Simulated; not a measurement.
# Hf2Cu (101): surface energy and levels, part 2 of 2

Aim: for Hf2Cu, cut the (101) surface, relax it and get its surface energy and levels.

DFT PBE, scalar-relativistic, plane waves, PAW. Earlier steps stand in the parts before.

### 6 All atoms of the slab relaxed

input.yaml

```yaml
crystal:
  lattice:
    - [3.1814199356, 0.0, 0.0]
    - [-1.5907099678, 5.8152719913, 0.0]
    - [0.0, 0.0, 25.1374850076]
  atoms:
    - { symbol: Hf, position: [0.6821161902, 0.3642323804, 0.2983592033] }
    - { symbol: Hf, position: [0.3927079854, 0.7854159707, 0.3364392853] }
    - { symbol: Cu, position: [0.0748241756, 0.1496483511, 0.3782661629] }
    - { symbol: Hf, position: [0.7569403658, 0.5138807315, 0.4200930404] }
    - { symbol: Hf, position: [0.4675321609, 0.9350643219, 0.4581731224] }
    - { symbol: Cu, position: [0.1496483511, 0.2992967022, 0.5] }
    - { symbol: Hf, position: [0.8317645413, 0.6635290826, 0.5418268776] }
    - { symbol: Hf, position: [0.5423563365, 0.084712673, 0.5799069596] }
    - { symbol: Cu, position: [0.2244725267, 0.4489450534, 0.6217338371] }
    - { symbol: Hf, position: [0.9065887169, 0.8131774338, 0.6635607147] }
    - { symbol: Hf, position: [0.6171805121, 0.2343610241, 0.7016407967] }
basis:
  ecutwfc: 420
kpoints:
  mp_grid: { grid: [11, 6, 1] }
hamiltonian:
  xc: pbe
scf:
  occupations: { method: gaussian, width: 0.1 }
output:
  forces: true
  eigenvalues: true
relax:
  adjacent_minimum: "off"
  f_tol: 0.02
  max_steps: 60
efield:
  axis: 3
  dipole_correction: true
  ramp_width: 0.04
```

On the command line:

```bash
> dft run input.yaml --threads 1 --pin off --max-ram 3072MiB --backend cpu --events-out ev --progress --plain --runs-dir out
```

The log of the run:

```text
Warning: crystal.symmetry: narrowed to the stabiliser of the k-point mesh — unitary ops 2 → 1; excluded 1 operation that carries a point of the 11×6×1 mesh (shift [0, 0, 0]) off the mesh (the run samples exactly the mesh kpoints.mp_grid names, as under crystal.symmetry.detect: false, and its converged state has the mesh's symmetry, not the crystal's; ε∞, the Born charges and the force constants of a linear response (`dielectric:` by the response, `phonons.method: dfpt`) are averaged over those of the crystal's operations that the state keeps within a tolerance, where `mesh_tensors`, `unaveraged_element` or `gamma_mean_max_change_ev_ang2` stands beside them; a row that `dielectric.field_direction` solves alone is averaged likewise, with nothing beside; a Γ-centred mesh of equal divisions is mapped onto itself by every operation and keeps the whole group, as does a half-shifted one under kpoints.further_shifts: images)
Warning: RAYON_NUM_THREADS=1 ignored (pool sized by the plan → 1); use --threads N
Engine: dft, aarch64-unknown-linux-gnu
Pseudopotentials: kind: paw
Pseudopotential: Hf, paw, valence charge 26, recommended cutoff 420 eV (normal), Hf.paw
Pseudopotential: Cu, paw, valence charge 19, recommended cutoff 420 eV (normal), Cu.paw
Functional definition: PBE
  parameter kappa = 0.804
  parameter beta = 0.06672455060314922
  exchange = pbe_x(kappa = kappa, mu = beta*pi^2/3)
  correlation = pbe_c(beta = beta)
Crystal: 11 atoms, lattice volume = 465.064 Å³
Basis set: ecut = 420 eV, 9099 PW (Γ), exchange–correlation on 48×90×360 points (8 copies of the dense FFT grid, shifted against one another)
Bands: 159, of which v1, the nominal top of the filled ones, is band 133 counted from 1 (132 counted from 0)
Symmetry: 1 space group operations
k-points: 34 of 66 (time reversal used)
Non-local potential: Hf, projectors of the file, l = 0: 3, l = 1: 2, l = 2: 2, l = 3: 3
Non-local potential: Cu, projectors of the file, l = 0: 3, l = 1: 2, l = 2: 3, l = 3: 1
PAW form: soft (Blöchl's): semilocal exchange-correlation on the pseudo side does not see the compensation charge
PAW one-centre angular grid: Hf, 590 points (default); XC on 64 Gauss nodes
PAW one-centre angular grid: Cu, 590 points (default); XC on 64 Gauss nodes
Initial density: superposition of atomic densities (neutral atoms: chi_scale 0, normalization atom), corrected by the library's trained network
Initial wavefunctions: pseudopotential atomic-orbital guess
Functional: x = pbe(κ = 0.804, μ = 0.2195149727645171), c = pbe(β = 0.06672455060314922)
SCF iter   1: F=—  HF=-145643.315056 eV  |F-HF|=—  |Δ(HF+E_count)|=         —  Δρ=4.63e-3  dr2=5.84e-1  ethr=1.77e-3  p=0.000 e·Å  D=5.89e-14 V/Å  ΔV_dip=-0.00 eV  dr2_dipole=6.82e-7  V_vac-E_F(+/−)=3.92/3.92 eV  ⟨swp⟩=5.6  Hψ=17739  notcnv=0  defer=52
efield: sawtooth ramp at fractional position 0.9800 (placed from the atoms, in the widest stretch of the axis that holds none; the zero of the levels goes with the place), width 0.0400; the density the first Hamiltonian is built on has a dipole p = 0.000 e·Å; the dipole correction subtracts the counter field D = 5.89e-14 V/Å, which shifts the + side's vacuum level by -0.00 eV against the − side's; the planar-averaged density in the ramp window peaks in size at 5.4e-5 e/Å³
preconditioner: auto → LDOS  [metal: Δε(μ)=0.029 eV  Ē_g=15.566 eV  σ=0.100 eV  W_gap=0.16  n_scr=114 (ndim 8)  ℏωp=25.8 eV  f_vac=0.490  D(μ)=7.77/eV (n_scr^D=34)  β→1.0]
SCF iter   2: F=—  HF=-145643.275844 eV  |F-HF|=—  |Δ(HF+E_count)|=   3.92e-2  Δρ=3.34e-3  dr2=1.27e-1  ethr=2.20e-4  p=-0.000 e·Å  D=-2.63e-5 V/Å  ΔV_dip=0.00 eV  dr2_dipole=1.58e-7  V_vac-E_F(+/−)=3.62/3.62 eV  ⟨swp⟩=2.0  Hψ=7242  notcnv=0  defer=573
SCF iter   3: F=—  HF=-145643.271272 eV  |F-HF|=—  |Δ(HF+E_count)|=   4.57e-3  Δρ=3.95e-3  dr2=5.81e-2  ethr=4.80e-5  p=0.000 e·Å  D=5.92e-6 V/Å  ΔV_dip=-0.00 eV  dr2_dipole=1.02e-7  V_vac-E_F(+/−)=3.65/3.65 eV  ⟨swp⟩=2.0  Hψ=9564  notcnv=0  defer=573
SCF iter   4: F=—  HF=-145643.264013 eV  |F-HF|=—  |Δ(HF+E_count)|=   7.26e-3  Δρ=1.47e-3  dr2=1.09e-2  ethr=2.19e-5  p=0.000 e·Å  D=5.24e-6 V/Å  ΔV_dip=-0.00 eV  dr2_dipole=5.02e-9  V_vac-E_F(+/−)=3.63/3.63 eV  ⟨swp⟩=2.0  Hψ=9238  notcnv=0  defer=573
SCF iter   5: F=—  HF=-145643.263205 eV  |F-HF|=—  |Δ(HF+E_count)|=   8.07e-4  Δρ=8.88e-4  dr2=2.71e-3  ethr=4.11e-6  p=0.000 e·Å  D=3.02e-6 V/Å  ΔV_dip=-0.00 eV  dr2_dipole=3.15e-9  V_vac-E_F(+/−)=3.60/3.60 eV  ⟨swp⟩=2.9  Hψ=10184  notcnv=0  defer=480
SCF iter   6: F=—  HF=-145643.262767 eV  |F-HF|=—  |Δ(HF+E_count)|=   4.39e-4  Δρ=1.67e-4  dr2=2.02e-4  ethr=1.02e-6  p=0.000 e·Å  D=2.87e-6 V/Å  ΔV_dip=-0.00 eV  dr2_dipole=2.16e-10  V_vac-E_F(+/−)=3.59/3.59 eV  ⟨swp⟩=2.2  Hψ=9630  notcnv=0  defer=360
SCF iter   7: F=—  HF=-145643.262793 eV  |F-HF|=—  |Δ(HF+E_count)|=   2.65e-5  Δρ=7.94e-5  dr2=4.63e-5  ethr=7.62e-8  p=0.000 e·Å  D=2.57e-6 V/Å  ΔV_dip=-0.00 eV  dr2_dipole=3.78e-11  V_vac-E_F(+/−)=3.58/3.58 eV  ⟨swp⟩=2.1  Hψ=6121  notcnv=0  defer=360
SCF iter   8: F=-145643.262804 eV  HF=-145643.262806 eV  |F-HF|=1.83e-6  |Δ(HF+E_count)|=   1.22e-5  Δρ=3.10e-5  dr2=6.39e-6  ethr=3.77e-9  p=0.000 e·Å  D=1.21e-6 V/Å  ΔV_dip=-0.00 eV  dr2_dipole=1.08e-9  V_vac-E_F(+/−)=3.57/3.57 eV  ⟨swp⟩=11.6  Hψ=28740  notcnv=0
SCF 1 converged in 8 iterations: F = -145643.262804 eV  dr2 = 6.39e-6
relax step   1: F+E_penalty+E_count = -145643.26280385 eV  Δ(F+E_penalty+E_count) = +0.000e0 eV  max|allowed force component| = 6.918e-1 eV/Å  Δτ_max = 0.0000 Å  (8 SCF iters, dr2 threshold 1.00e-5 eV, accepted)
[... 15 lines left out ...]
relax step   2: F+E_penalty+E_count = -145643.28202255 eV  Δ(F+E_penalty+E_count) = -1.922e-2 eV  max|allowed force component| = 5.935e-1 eV/Å  Δτ_max = 0.1922 Å  (9 SCF iters, dr2 threshold 2.99e-5 eV, accepted)
[... 10 lines left out ...]
relax step   3: F+E_penalty+E_count = -145643.36027715 eV  Δ(F+E_penalty+E_count) = -7.825e-2 eV  max|allowed force component| = 7.708e-2 eV/Å  Δτ_max = 0.0667 Å  (7 SCF iters, dr2 threshold 2.20e-5 eV, accepted)
[... 13 lines left out ...]
relax step   4: F+E_penalty+E_count = -145643.36421070 eV  Δ(F+E_penalty+E_count) = -3.934e-3 eV  max|allowed force component| = 4.438e-2 eV/Å  Δτ_max = 0.0306 Å  (10 SCF iters, accepted)
[... 11 lines left out ...]
relax step   5: F+E_penalty+E_count = -145643.36504476 eV  Δ(F+E_penalty+E_count) = -8.341e-4 eV  max|allowed force component| = 2.110e-2 eV/Å  Δτ_max = 0.0114 Å  (8 SCF iters, accepted)
[... 11 lines left out ...]
relax step   6: F+E_penalty+E_count = -145643.36527760 eV  Δ(F+E_penalty+E_count) = -2.328e-4 eV  max|allowed force component| = 1.298e-2 eV/Å  Δτ_max = 0.0088 Å  (8 SCF iters, accepted)
SCF converged after 8 iterations
Free energy (F): -145643.365278 eV
Harris-Foulkes:  -145643.365278 eV  (|F-HF|=4.74e-9)
Internal energy: -145643.322053 eV  (E = F + TS)
E sigma→0 (E₀):  -145643.343665 eV
Entropy (-TS):   -0.043225 eV (-3.930 meV/atom)
Fermi energy:    7.073509 eV
Dipole field:    D = -0.000001 V/Å  (p = -0.000002 e·Å, saw-weighted, corrected)
Work function:   Φ+ = 3.6428 eV   Φ− = 3.6428 eV
Levels:          The Fermi level and band energies are counted from a zero that moves with the ramp; work functions are not
--- Per-component energies (eV) ---
  E_band       = -4065.144702
  E_kinetic    = 4282.486381
  E_local      = -493027.709257  (includes V_loc(G=0)·N_el)
  E_nonlocal   = -8801.708437
  E_hartree    = 242952.698393
  E_xc         = -2665.449164
  E_vxc        = -2470.496062  (∫ρ·V_xc dr)
  E_paw        = -60396.409164  (= ΣΔE_a)
  E_vpaw       = 10046.961977  (= ΣTr[D̂ρ^β])
  E_aug_tail   = 0.000787  (compensation charges beyond the density's cutoff)
  E_efield     = 0.000000  (sawtooth field / dipole correction)
  E_vefield    = 0.000000  (∫n·V_field dr)
  E_ewald      = 172012.768409
  E_smearing   = -0.043225  (= −TS)
  E_closure    = -0.000000  (closes the sum)
  Σ components = -145643.365278   (vs F -145643.365278, Δ=0.00e0)
--- Forces (eV/Å), atoms counted from 1 ---
  atom   1  Hf    -0.00043121    -0.00765860     0.00299321
  atom   2  Hf     0.00036523     0.01149673    -0.00316736
  atom   3  Cu     0.00000959    -0.00422222    -0.01008215
  atom   4  Hf    -0.00006561     0.00605137     0.01171120
  atom   5  Hf    -0.00004697    -0.01023203     0.01297526
  atom   6  Cu    -0.00000018     0.00000512    -0.00000088
  atom   7  Hf     0.00004646     0.01022672    -0.01297408
  atom   8  Hf     0.00006562    -0.00604642    -0.01170823
  atom   9  Cu    -0.00001079     0.00421753     0.01008095
  atom  10  Hf    -0.00036466    -0.01149517     0.00316809
  atom  11  Hf     0.00043239     0.00765700    -0.00299596
  max |Σ_I F_I| component: 1.40e-7 eV/Å
--- Band table (eV; the first three rows and the last of 34) ---
  k-point 0: bands = ["-106.0733", "-106.0733", "-106.0234", "-63.4503", "-63.4503", "-63.4494", "-63.4494", "-63.4105", "-63.4016", "-63.3868", "-63.3867", "-63.3236", "-55.4022", "-55.4022", "-54.9663", "-54.9663", "-54.8021", "-54.7707", "-54.7436", "-54.7414", "-24.2732", "-24.2726", "-24.0869", "-24.0865", "-23.8267", "-23.8135", "-23.7504", "-23.7504", "-23.7321", "-23.6702", "-23.5335", "-23.5151", "-23.4663", "-23.4149", "-23.4111", "-23.3459", "-23.3336", "-23.3139", "-23.2457", "-23.2338", "-23.2206", "-23.1916", "-23.1780", "-23.1594", "-5.4316", "-5.4316", "-5.4132", "-5.4132", "-5.3968", "-5.3968", "-5.3751", "-5.3751", "-5.3605", "-5.3605", "-5.3220", "-5.3220", "-5.2943", "-5.2943", "-4.9577", "-4.9577", "-4.9435", "-4.9434", "-4.9367", "-4.9367", "-4.9350", "-4.9350", "-4.9292", "-4.9292", "-4.9279", "-4.9279", "-4.9027", "-4.9027", "-4.7768", "-4.7704", "-4.7613", "-4.7588", "-4.7560", "-4.7541", "-4.7517", "-4.7449", "-4.7421", "-4.7399", "-4.7371", "-4.7347", "-4.7308", "-4.7296", "-4.7237", "-4.7174", "-4.7158", "-4.7111", "-4.7109", "-4.7089", "-4.7069", "-4.7058", "-4.7054", "-4.7040", "-4.7016", "-4.7007", "-4.6871", "-4.6866", "-0.5124", "0.3296", "1.5654", "2.7736", "2.8727", "2.9983", "3.1392", "3.2290", "3.2641", "3.3107", "3.5755", "3.5902", "3.6071", "3.7226", "3.7751", "3.8086", "3.8246", "3.8727", "3.9063", "3.9840", "4.2761", "4.7367", "4.8039", "5.5088", "5.5726", "5.6656", "5.8478", "5.9515", "6.5433", "6.9435", "7.0659", "7.1282", "7.2190", "7.5988", "7.6894", "7.7331", "7.9180", "7.9982", "8.2264", "8.4381", "8.4404", "8.5800", "8.8651", "8.9207", "8.9356", "9.0047", "9.0460", "9.3126", "9.3319", "9.6192", "9.6387", "9.9186", "10.0214", "10.2539", "10.5240", "10.8281", "11.0725", "11.1778", "11.3111"]
[... 3 lines left out ...]
--- Relaxed structure (6 steps of the walk, 6 accepted, 0 SCFs on fresh bases) ---
  F+E_penalty+E_count = -145643.36527760 eV   max|allowed force component| = 1.298e-2 eV/Å
  atoms:
    - { symbol: Hf, position: [0.6751273570308891, 0.3521621503615143, 0.30386750190368067] }
    - { symbol: Hf, position: [0.38703961027764516, 0.7761995951127412, 0.3366499225517125] }
    - { symbol: Cu, position: [0.07064343628892497, 0.14264738940894442, 0.37803855855437335] }
    - { symbol: Hf, position: [0.7561089764917368, 0.5130069043128479, 0.42048685671877895] }
    - { symbol: Hf, position: [0.46659039530785074, 0.9340458757197035, 0.45788321989271263] }
    - { symbol: Cu, position: [0.1496482341107979, 0.29929636781211777, 0.5000000276216773] }
    - { symbol: Hf, position: [0.8327064446670669, 0.6645476207004983, 0.542116726170914] }
    - { symbol: Hf, position: [0.5431876736486108, 0.08558634469065923, 0.579513167723767] }
    - { symbol: Cu, position: [0.2286535185916168, 0.45594636511049613, 0.6219614088877359] }
    - { symbol: Hf, position: [0.9122569815668428, 0.8223937692973873, 0.6633501119349171] }
    - { symbol: Hf, position: [0.6241692343680183, 0.24643134217309004, 0.6961324980397298] }
```

Wall time 1.6 h (1 thread of an Arm CPU, shared host); peak memory 2 GiB.

Relaxation path:

```csv
step,energy from step 1 (eV/cell),largest force component (eV/Å)
1,0.0000,0.6918
2,-0.0192,0.5935
3,-0.0975,0.0771
4,-0.1014,0.0444
5,-0.1022,0.0211
6,-0.1025,0.0130
```

Step 1 is the start.

From the log: work function 3.64 eV.

Plane-averaged electrostatic potential energy of an electron across the slab, counted from the Fermi level:

(z (Å), V (eV)): (1.68, 3.64), (2.23, 3.64), (2.51, 3.64), (3.07, 3.64), (3.35, 3.64), (3.91, 3.63), (4.47, 3.61), (4.75, 3.59), (5.31, 3.46), (5.59, 3.31), (6.14, 2.55), (6.70, 0.09), (6.98, -2.59), (7.54, -7.73), (7.82, -9.95), (8.38, -9.36), (8.66, -7.78), (9.22, -7.20), (9.78, -6.90), (10.05, -7.08), (10.61, -8.09), (10.89, -9.66), (11.45, -8.14), (12.01, -7.12), (12.29, -6.94), (12.85, -6.94), (13.13, -7.12), (13.69, -8.14), (14.24, -9.66), (14.52, -8.09), (15.08, -7.08), (15.36, -6.90), (15.92, -7.20), (16.48, -7.78), (16.76, -9.36), (17.32, -9.95), (17.60, -7.73), (18.15, -2.59), (18.43, 0.09), (18.99, 2.55), (19.55, 3.31), (19.83, 3.46), (20.39, 3.59), (20.67, 3.61), (21.23, 3.63), (21.79, 3.64), (22.07, 3.64), (22.62, 3.64), (22.90, 3.64), (23.46, 3.64)

### 7 Surface energy and levels of (101)

|  | as cut | relaxed |
| --- | --- | --- |
| work function | 3.56 eV | 3.64 eV |
| dipole along +c (e·Å/cell) | 0.000 | 0.000 |

How the layers moved (bottom to top):

```csv
plane,atoms,"spacing to the next, as cut (Å)",relaxed (Å),change (%),rumpling (Å)
1,Hf,0.957,0.824,-13.9,0.000
2,Hf,1.051,1.040,-1.0,0.000
3,Cu,1.051,1.067,+1.5,0.000
4,Hf,0.957,0.940,-1.8,0.000
5,Hf,1.051,1.059,+0.7,0.000
6,Cu,1.051,1.059,+0.7,0.000
7,Hf,0.957,0.940,-1.8,0.000
8,Hf,1.051,1.067,+1.5,0.000
9,Cu,1.051,1.040,-1.0,0.000
10,Hf,0.957,0.824,-13.9,0.000
11,Hf,,,,0.000
```

### 8 What came out

This closing draws on all 2 parts.

| quantity | value |
| --- | --- |
| slab (101), cut with Hf on top | not stoichiometric |
| work function, (101), cut with Hf on top | 3.64 eV |

**Reading.** On (101) the top spacing contracts by 13.9 %, and relaxation gains 0.044 J/m² a face. The slab's composition (Hf8Cu3) differs from the bulk's, so its surface energy depends on the chemical potentials and is not given. The runs treat Hf without spin-orbit coupling.
